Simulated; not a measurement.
# BeBH3 (singlet): correlated methods under varied settings at distance B1–Be2 = 2.241 Å

Aim: run BeBH3 (singlet) at one geometry under a spread of methods and options, and see what each costs and gives.

Computed with an electronic-structure code, Gaussian basis. Level: the settings change from run to run.

18 further runs of the same task are left out: 4 for a mislabelled method, 10 that didn't finish, 4 set aside as unsound or not needed.

## Step 1: The system

The geometry derives from a PBE0/def2-TZVP stationary point (not a proven minimum). One bond is set to the value named and the two fragments are kept rigid.

5 atoms, charge 0, spin multiplicity 1.

Atoms are counted from 1 here; the program's logs count them from 0.

Bond lengths: B1–H3 1.202 Å, B1–H4 1.202 Å, Be2–H5 1.341 Å. Angles: H3–B1–H4 113.2°.

## Step 2: CCSD on UHF/cc-pVDZ

Contents of in.yaml:

```yaml
crystal:
  periodic: [false, false, false]
  atoms:
    - {symbol: B, position_ang: [0.000000, 0.000000, 0.983619]}
    - {symbol: Be, position_ang: [0.000000, 0.000000, -1.257381]}
    - {symbol: H, position_ang: [0.000000, 1.003181, 1.645475]}
    - {symbol: H, position_ang: [0.000000, -1.003180, 1.645475]}
    - {symbol: H, position_ang: [0.000000, 0.000000, -2.598610]}
basis:
  gaussian: {orbitals: cc-pVDZ}
magnetization: {spin_polarized: true, initial_magnetization: 0}
correlation: {method: ccsd, electrons: outside_noble_gas}
output: {forces: true}
```

Command:

```bash
$ dft run in.yaml --threads 1 --pin off --events-out ev --progress --plain --max-ram 2393MiB
```

Output, cut to the lines that bear on the results:

```text
Functional definition: HF
  name "HF"
  cite "Fock, Z. Phys. 61, 126 (1930) doi:10.1007/BF01340294"
  parent pbe
[...]
393 factors; integrals over basis functions are off by at most 8.8e-4 eV
[...]
mean field -1115.23067339 eV, -40.9839713166 hartree, gradient 8.1e-6 eV, S^2 0.000000; 3 other end points of the search recorded, 0 dependent functions left out
determinant -1115.23067339 eV, -40.9839713166 hartree, with singles and doubles -1119.45784847 eV, -41.1393171355 hartree
determinant -1112.54756135 eV, -40.8853687679 hartree, with singles and doubles -1116.66850814 eV, -41.0368107692 hartree
2 core orbitals not correlated: weight in the atoms' cores, before any rotation towards them, 1.000 or more for the frozen orbitals, at most 0.000 for the correlated occupied ones
reference -1115.23067339 eV, -40.9839713166 hartree; 4, 4 occupied and 37, 37 virtual orbitals, 393 factors
second order -3.31699521 eV of doubles, -0.00000000 eV of singles
cycle   1  -4.22711265 eV  change    6.2e-5 eV  update   2.2e-4
[...]
cycle   7  -4.22709757 eV  change   -1.0e-6 eV  update   4.5e-7
[...]
Total energy: -1119.45777096 eV, -41.1393142872 hartree
Atom 0 at     0.000000     0.000000     0.983619 Å, force    -0.000000    -0.000000    -2.157026 eV/Å
Atom 1 at     0.000000     0.000000    -1.257381 Å, force    -0.000000     0.000000     2.206338 eV/Å
Atom 2 at     0.000000     1.003181     1.645475 Å, force    -0.000000     0.372591    -0.008391 eV/Å
Atom 3 at     0.000000    -1.003180     1.645475 Å, force     0.000000    -0.372591    -0.008391 eV/Å
Atom 4 at     0.000000     0.000000    -2.598610 Å, force    -0.000000    -0.000000    -0.032530 eV/Å
Dipole moment:     0.000000    -0.000000    -0.020276 e Å
```

Wall time 2 s (1 thread of Arm Neoverse V1, shared host).

From the report: ⟨S²⟩ of the determinant 0.000 (pure singlet: 0.00); correlation -4.2271 eV; T1 0.007; largest double amplitude 0.05.

## Step 3: CISD/def2-SVPD

Changes to in.yaml since step 2:

```diff
@@ -9,5 +9,4 @@
 basis:
-  gaussian: {orbitals: cc-pVDZ}
-magnetization: {spin_polarized: true, initial_magnetization: 0}
-correlation: {method: ccsd, electrons: outside_noble_gas}
-output: {forces: true}
+  gaussian: {orbitals: def2-SVPD, point_charges: [{charge: -0.50, position_ang: [3.519, -0.363, -0.302]}]}
+correlation: {active_space: {ras: {orbitals: [6, 0, 50], electrons: 12, max_holes: 2, max_particles: 2}, fixed_orbitals: true}}
+scf: {lower_state_search: off}
```

Launched as before.

Output:

```text
Functional definition: HF
  name "HF"
  cite "Fock, Z. Phys. 61, 126 (1930) doi:10.1007/BF01340294"
  parent pbe
  exchange = exact_x
  correlation = 0
these checks for a lower state are left out or cut short: stability, starts, cluster_reference, orbital_swaps, neighbouring_geometries, increment
592 factors; integrals over basis functions are off by at most 1.1e-3 eV
mean field evaluation 1: about -1113.5319 eV, gradient 1.2e1 eV
mean field evaluation 2: about -1113.5584 eV, gradient 1.2e1 eV
mean field evaluation 4: about -1114.4675 eV, gradient 3.0e-1 eV
mean field evaluation 8: about -1114.4680 eV, gradient 9.8e-4 eV
mean field -1114.46801164 eV, -40.9559440140 hartree, gradient 8.6e-6 eV, S^2 0.000000; 0 other end points of the search recorded, 0 dependent functions left out
reference -1114.46801164 eV, -40.9559440140 hartree; 6, 6 occupied and 50, 50 virtual orbitals, 592 factors
state -1118.45137799 eV, -41.1023300276 hartree
Total energy: -1118.45137799 eV, -41.1023300276 hartree
Checks for a lower state left out: stability, starts, cluster_reference, orbital_swaps, neighbouring_geometries, increment
```

Run time: 2.7 s. Hardware: 1 thread of Arm Neoverse V1, shared host.

From the report: 127,351 determinants.

## Step 4: MP2 on UHF/cc-pVDZ

Contents of in.yaml:

```yaml
crystal:
  periodic: [false, false, false]
  atoms:
    - {symbol: B, position_ang: [0.000000, 0.000000, 0.983619]}
    - {symbol: Be, position_ang: [0.000000, 0.000000, -1.257381]}
    - {symbol: H, position_ang: [0.000000, 1.003181, 1.645475]}
    - {symbol: H, position_ang: [0.000000, -1.003180, 1.645475]}
    - {symbol: H, position_ang: [0.000000, 0.000000, -2.598610]}
basis:
  gaussian: {orbitals: cc-pVDZ}
magnetization: {spin_polarized: true, initial_magnetization: 0}
correlation: {method: mp2, electrons: valence}
scf: {lower_state_search: light}
```

The command is unchanged.

Output:

```text
Functional definition: HF
  name "HF"
  cite "Fock, Z. Phys. 61, 126 (1930) doi:10.1007/BF01340294"
  parent pbe
  exchange = exact_x
  correlation = 0
393 factors; integrals over basis functions are off by at most 8.8e-4 eV
mean field evaluation 1: about -1114.2883 eV, gradient 8.3e0 eV
mean field evaluation 2: about -1114.3176 eV, gradient 8.3e0 eV
mean field evaluation 4: about -1115.2313 eV, gradient 2.1e-1 eV
mean field evaluation 8: about -1115.2307 eV, gradient 9.3e-4 eV
mean field evaluation 16: about -1115.0263 eV, gradient 1.3e0 eV
mean field -1115.23067339 eV, -40.9839713166 hartree, gradient 8.1e-6 eV, S^2 0.000000; 2 other end points of the search recorded, 0 dependent functions left out
1 core orbitals not correlated: weight in the atoms' cores, before any rotation towards them, 1.000 or more for the frozen orbitals, at most 0.000 for the correlated occupied ones
reference -1115.23067339 eV, -40.9839713166 hartree; 5, 5 occupied and 37, 37 virtual orbitals, 393 factors
second order -3.34301240 eV of doubles, -0.00000000 eV of singles
Total energy: -1118.57368579 eV, -41.1068247564 hartree
```

It took 0.24 s on 1 thread of Arm Neoverse V1, shared host.

From the report: ⟨S²⟩ of the determinant 0.000 (pure singlet: 0.00).

## Step 5: CCSD(T) on UHF/def2-SVPD

Changes to in.yaml since step 4:

```diff
@@ -9,5 +9,6 @@
 basis:
-  gaussian: {orbitals: cc-pVDZ}
+  gaussian: {orbitals: def2-SVPD, fitting: {mean_field: def2-universal-jkfit}}
 magnetization: {spin_polarized: true, initial_magnetization: 0}
-correlation: {method: mp2, electrons: valence}
-scf: {lower_state_search: light}
+correlation: {method: ccsd_t, electrons: outside_noble_gas}
+scf: {omitted_lower_state_checks: [cluster_reference]}
+output: {forces: true}
```

The command is unchanged.

Output, cut to the lines that bear on the results:

```text
Functional definition: HF
  name "HF"
  cite "Fock, Z. Phys. 61, 126 (1930) doi:10.1007/BF01340294"
  parent pbe
[...]
180 factors; integrals over basis functions are off by at most 4.0e-1 eV
[...]
mean field -1114.29715868 eV, -40.9496652838 hartree, gradient 6.5e-7 eV, S^2 0.000000; 2 other end points of the search recorded, 0 dependent functions left out
2 core orbitals not correlated: weight in the atoms' cores, before any rotation towards them, 1.000 or more for the frozen orbitals, at most 0.000 for the correlated occupied ones
reference -1114.29715868 eV, -40.9496652838 hartree; 4, 4 occupied and 50, 50 virtual orbitals, 180 factors
second order -3.24929451 eV of doubles, -0.00000000 eV of singles
cycle   1  -3.88236680 eV  change   -6.3e-1 eV  update   6.0e-2
[...]
cycle  12  -4.12368710 eV  change   -1.0e-7 eV  update   3.2e-7
perturbative correction -0.08038912 eV, -0.0029542455 hartree
[...]
Total energy: -1118.50123489 eV, -41.1041622349 hartree
Atom 0 at     0.000000     0.000000     0.983619 Å, force    -0.000000    -0.000000    -1.996816 eV/Å
Atom 1 at     0.000000     0.000000    -1.257381 Å, force     0.000000    -0.000000     1.993218 eV/Å
Atom 2 at     0.000000     1.003181     1.645475 Å, force     0.000000     0.276885    -0.038109 eV/Å
Atom 3 at     0.000000    -1.003180     1.645475 Å, force     0.000000    -0.276885    -0.038109 eV/Å
Atom 4 at     0.000000     0.000000    -2.598610 Å, force    -0.000000     0.000000     0.079816 eV/Å
Dipole moment:    -0.000000    -0.000000    -0.022144 e Å
Checks for a lower state left out: cluster_reference
```

Run time: 2.9 s. Hardware: 1 thread of Arm Neoverse V1, shared host.

From the report: ⟨S²⟩ of the determinant 0.000 (pure singlet: 0.00); correlation -4.2041 eV; T1 0.008; largest double amplitude 0.04.

## Step 6: HF/6-31G

Changes to in.yaml since step 5:

```diff
@@ -9,6 +9,5 @@
 basis:
-  gaussian: {orbitals: def2-SVPD, fitting: {mean_field: def2-universal-jkfit}}
+  gaussian: {orbitals: 6-31G, fitting: {mean_field: def2-universal-jkfit}, point_charges: [{charge: 0.50, position_ang: [3.971, -0.700, -0.365]}]}
 magnetization: {spin_polarized: true, initial_magnetization: 0}
-correlation: {method: ccsd_t, electrons: outside_noble_gas}
-scf: {omitted_lower_state_checks: [cluster_reference]}
-output: {forces: true}
+hamiltonian: {xc: hf}
+output: {orbitals: {seedname: orbitals}}
```

Same command.

Output:

```text
Functional definition: HF
  name "HF"
  cite "Fock, Z. Phys. 61, 126 (1930) doi:10.1007/BF01340294"
  parent pbe
  exchange = exact_x
  correlation = 0
180 factors; integrals over basis functions are off by at most 9.7e-2 eV
mean field evaluation 1: about -1113.8429 eV, gradient 7.8e0 eV
mean field evaluation 2: about -1114.5871 eV, gradient 2.3e0 eV
mean field evaluation 4: about -1114.6652 eV, gradient 2.2e-1 eV
mean field evaluation 8: about -1113.3604 eV, gradient 4.5e0 eV
mean field evaluation 16: about -1114.3492 eV, gradient 1.7e0 eV
mean field -1114.66583062 eV, -40.9632137276 hartree, gradient 3.0e-6 eV, S^2 0.000000; 0 other end points of the search recorded, 0 dependent functions left out
reference -1114.66583062 eV, -40.9632137276 hartree; 6, 6 occupied and 18, 18 virtual orbitals, 180 factors
Total energy: -1114.66583062 eV, -40.9632137276 hartree
```

Run time: 0.09 s. Hardware: 1 thread of Arm Neoverse V1, shared host.

From the report: ⟨S²⟩ of the determinant 0.000 (pure singlet: 0.00).

## Step 7: CCSDT(Q)/B on UHF/6-31G

Changes to in.yaml since step 6:

```diff
@@ -9,5 +9,5 @@
 basis:
-  gaussian: {orbitals: 6-31G, fitting: {mean_field: def2-universal-jkfit}, point_charges: [{charge: 0.50, position_ang: [3.971, -0.700, -0.365]}]}
+  gaussian: {orbitals: 6-31G}
 magnetization: {spin_polarized: true, initial_magnetization: 0}
-hamiltonian: {xc: hf}
-output: {orbitals: {seedname: orbitals}}
+correlation: {method: ccsdt_q_b, electrons: outside_noble_gas, diis_vectors: 1}
+accuracy: high
```

Same command.

Output, cut to the lines that bear on the results:

```text
Functional definition: HF
  name "HF"
  cite "Fock, Z. Phys. 61, 126 (1930) doi:10.1007/BF01340294"
  parent pbe
[...]
591 factors; integrals over basis functions are off by at most 2.8e-9 eV
[...]
mean field -1114.73217984 eV, -40.9656520164 hartree, gradient 2.6e-8 eV, S^2 0.000000; 4 other end points of the search recorded, 0 dependent functions left out
determinant -1114.73217984 eV, -40.9656520164 hartree, with singles and doubles -1117.41218374 eV, -41.0641403432 hartree
determinant -1111.86802360 eV, -40.8603962160 hartree, with singles and doubles -1114.62568543 eV, -40.9617384193 hartree
2 core orbitals not correlated: weight in the atoms' cores, before any rotation towards them, 1.000 or more for the frozen orbitals, at most 0.000 for the correlated occupied ones
reference -1114.73217984 eV, -40.9656520164 hartree; 4, 4 occupied and 18, 18 virtual orbitals, 591 factors
second order -2.01115817 eV of doubles, -0.00000000 eV of singles
cycle   1  -2.46909945 eV  change   -4.6e-1 eV  update   5.8e-2
[...]
cycle  40  -2.74314912 eV  change  -5.9e-11 eV  update  9.3e-10
perturbative correction -0.00165706 eV, -0.0000608957 hartree
Total energy: -1117.47698602 eV, -41.0665217830 hartree
```

Run time: 5.5 s. Hardware: 1 thread of Arm Neoverse V1, shared host.

From the report: ⟨S²⟩ of the determinant 0.000 (pure singlet: 0.00); correlation -2.7448 eV; T1 0.009; largest double amplitude 0.07.

## Step 8: MP2 on RHF/STO-3G

Changes to in.yaml since step 7:

```diff
@@ -9,5 +9,5 @@
 basis:
-  gaussian: {orbitals: 6-31G}
-magnetization: {spin_polarized: true, initial_magnetization: 0}
-correlation: {method: ccsdt_q_b, electrons: outside_noble_gas, diis_vectors: 1}
-accuracy: high
+  gaussian: {orbitals: STO-3G}
+magnetization: {spin_polarized: false}
+correlation: {method: mp2, electrons: outside_noble_gas}
+output: {forces: true}
```

Same command.

Output, cut to the lines that bear on the results:

```text
Functional definition: HF
  name "HF"
  cite "Fock, Z. Phys. 61, 126 (1930) doi:10.1007/BF01340294"
  parent pbe
[...]
159 factors; integrals over basis functions are off by at most 1.8e-3 eV
[...]
mean field -1100.74215740 eV, -40.4515281745 hartree, gradient 1.8e-6 eV, S^2 0.000000; 0 other end points of the search recorded, 0 dependent functions left out
2 core orbitals not correlated: weight in the atoms' cores, before any rotation towards them, 1.000 or more for the frozen orbitals, at most 0.000 for the correlated occupied ones
reference -1100.74215740 eV, -40.4515281745 hartree; 4, 4 occupied and 7, 7 virtual orbitals, 159 factors
second order -1.52375934 eV of doubles, -0.00000000 eV of singles
[...]
Total energy: -1102.26591674 eV, -40.5075252975 hartree
Atom 0 at     0.000000     0.000000     0.983619 Å, force     0.000000     0.000000    -1.948775 eV/Å
Atom 1 at     0.000000     0.000000    -1.257381 Å, force     0.000000    -0.000000     2.617390 eV/Å
Atom 2 at     0.000000     1.003181     1.645475 Å, force    -0.000000    -0.380372    -0.644440 eV/Å
Atom 3 at     0.000000    -1.003180     1.645475 Å, force     0.000000     0.380372    -0.644440 eV/Å
Atom 4 at     0.000000     0.000000    -2.598610 Å, force     0.000000     0.000000     0.620265 eV/Å
Dipole moment:    -0.000000     0.000000     0.056303 e Å
```

Run time: 0.09 s. Hardware: 1 thread of Arm Neoverse V1, shared host.

## Step 9: CCSDT(Q)/B on UHF/6-31G

Changes to in.yaml since step 8:

```diff
@@ -9,5 +9,6 @@
 basis:
-  gaussian: {orbitals: STO-3G}
-magnetization: {spin_polarized: false}
-correlation: {method: mp2, electrons: outside_noble_gas}
-output: {forces: true}
+  gaussian: {orbitals: 6-31G}
+magnetization: {spin_polarized: true, initial_magnetization: 0}
+correlation: {method: ccsdt_q_b, electrons: outside_noble_gas}
+accuracy: high
+scf: {lower_state_search: full}
```

Launched as before.

Output, cut to the lines that bear on the results:

```text
Functional definition: HF
  name "HF"
  cite "Fock, Z. Phys. 61, 126 (1930) doi:10.1007/BF01340294"
  parent pbe
[...]
591 factors; integrals over basis functions are off by at most 2.8e-9 eV
[...]
mean field -1114.73217984 eV, -40.9656520164 hartree, gradient 2.6e-8 eV, S^2 0.000000; 4 other end points of the search recorded, 0 dependent functions left out
determinant -1114.73217984 eV, -40.9656520164 hartree, with singles and doubles -1117.41218374 eV, -41.0641403432 hartree
determinant -1111.86802360 eV, -40.8603962160 hartree, with singles and doubles -1114.62568543 eV, -40.9617384193 hartree
2 core orbitals not correlated: weight in the atoms' cores, before any rotation towards them, 1.000 or more for the frozen orbitals, at most 0.000 for the correlated occupied ones
reference -1114.73217984 eV, -40.9656520164 hartree; 4, 4 occupied and 18, 18 virtual orbitals, 591 factors
second order -2.01115817 eV of doubles, -0.00000000 eV of singles
cycle   1  -2.46909945 eV  change   -4.6e-1 eV  update   5.8e-2
[...]
cycle  24  -2.74314912 eV  change  -4.5e-10 eV  update  5.4e-10
perturbative correction -0.00165706 eV, -0.0000608957 hartree
Total energy: -1117.47698602 eV, -41.0665217830 hartree
```

Wall time 4.5 s (1 thread of Arm Neoverse V1, shared host).

From the report: ⟨S²⟩ of the determinant 0.000 (pure singlet: 0.00); correlation -2.7448 eV; T1 0.009; largest double amplitude 0.07.

## Step 10: CCSDT(Q) on RHF/cc-pVDZ

Changes to in.yaml since step 9:

```diff
@@ -9,5 +9,6 @@
 basis:
-  gaussian: {orbitals: 6-31G}
-magnetization: {spin_polarized: true, initial_magnetization: 0}
-correlation: {method: ccsdt_q_b, electrons: outside_noble_gas}
+  gaussian: {orbitals: cc-pVDZ}
+magnetization: {spin_polarized: false}
+hamiltonian: {pseudopotentials: {relativity: none}}
+correlation: {method: ccsdt_q, electrons: valence}
 accuracy: high
```

The command is unchanged.

Output, cut to the lines that bear on the results:

```text
Functional definition: HF
  name "HF"
  cite "Fock, Z. Phys. 61, 126 (1930) doi:10.1007/BF01340294"
  parent pbe
[...]
912 factors; integrals over basis functions are off by at most 3.1e-9 eV
[...]
mean field -1115.23070648 eV, -40.9839725327 hartree, gradient 9.9e-8 eV, S^2 0.000000; 0 other end points of the search recorded, 0 dependent functions left out
1 core orbitals not correlated: weight in the atoms' cores, before any rotation towards them, 1.000 or more for the frozen orbitals, at most 0.000 for the correlated occupied ones
reference -1115.23070648 eV, -40.9839725327 hartree; 5, 5 occupied and 37, 37 virtual orbitals, 912 factors
second order -3.34305011 eV of doubles, -0.00000000 eV of singles
cycle   1  -4.00612482 eV  change   -6.6e-1 eV  update   6.4e-2
[...]
cycle  25  -4.34989243 eV  change   7.2e-10 eV  update  5.9e-10
perturbative correction -0.00302538 eV, -0.0001111807 hartree
Total energy: -1119.58362429 eV, -41.1439393118 hartree
```

Run time: 13 s. Hardware: 1 thread of Arm Neoverse V1, shared host; peak memory 0.34 GiB.

From the report: correlation -4.3529 eV; T1 0.007; largest double amplitude 0.06.

## Step 11: The runs in one table

Where basis and cores are those of an earlier RCCSDT(Q)/cc-pVDZ run (-1119.5580 eV), and the state is the same kind, the miss against it is given.

| level | correlated | functions | energy (eV) | from RCCSDT(Q) (meV) | time |
| --- | --- | --- | --- | --- | --- |
| CCSD on UHF/cc-pVDZ | outside noble gas | 43 | -1119.4578 | 100.2 | 2 s |
| CISD/def2-SVPD (beside a point charge) | all | 56 | -1118.4514 |  | 2.7 s |
| MP2 on UHF/cc-pVDZ | valence | 43 | -1118.5737 |  | 0.24 s |
| CCSD(T) on UHF/def2-SVPD | outside noble gas | 56 | -1118.5012 |  | 2.9 s |
| HF/6-31G (beside a point charge) |  | 24 | -1114.6658 |  | 0.09 s |
| CCSDT(Q)/B on UHF/6-31G | outside noble gas | 24 | -1117.4770 |  | 5.5 s |
| MP2 on RHF/STO-3G | outside noble gas | 13 | -1102.2659 |  | 0.09 s |
| CCSDT(Q)/B on UHF/6-31G | outside noble gas | 24 | -1117.4770 |  | 4.5 s |
| CCSDT(Q) on RHF/cc-pVDZ | valence | 43 | -1119.5836 |  | 13 s |

## Step 12: Outcome

| quantity | value |
| --- | --- |
| runs | 9 |
| quickest | HF/6-31G (beside a point charge), 0.09 s |
| slowest | CCSDT(Q) on RHF/cc-pVDZ, 13 s |

**Reading.** Total energies in different bases, with other cores or another treatment of relativity can't be set against each other. CCSDT(Q) on RHF/cc-pVDZ took 139 times as long as HF/6-31G (beside a point charge); the jobs differ in more than the method.
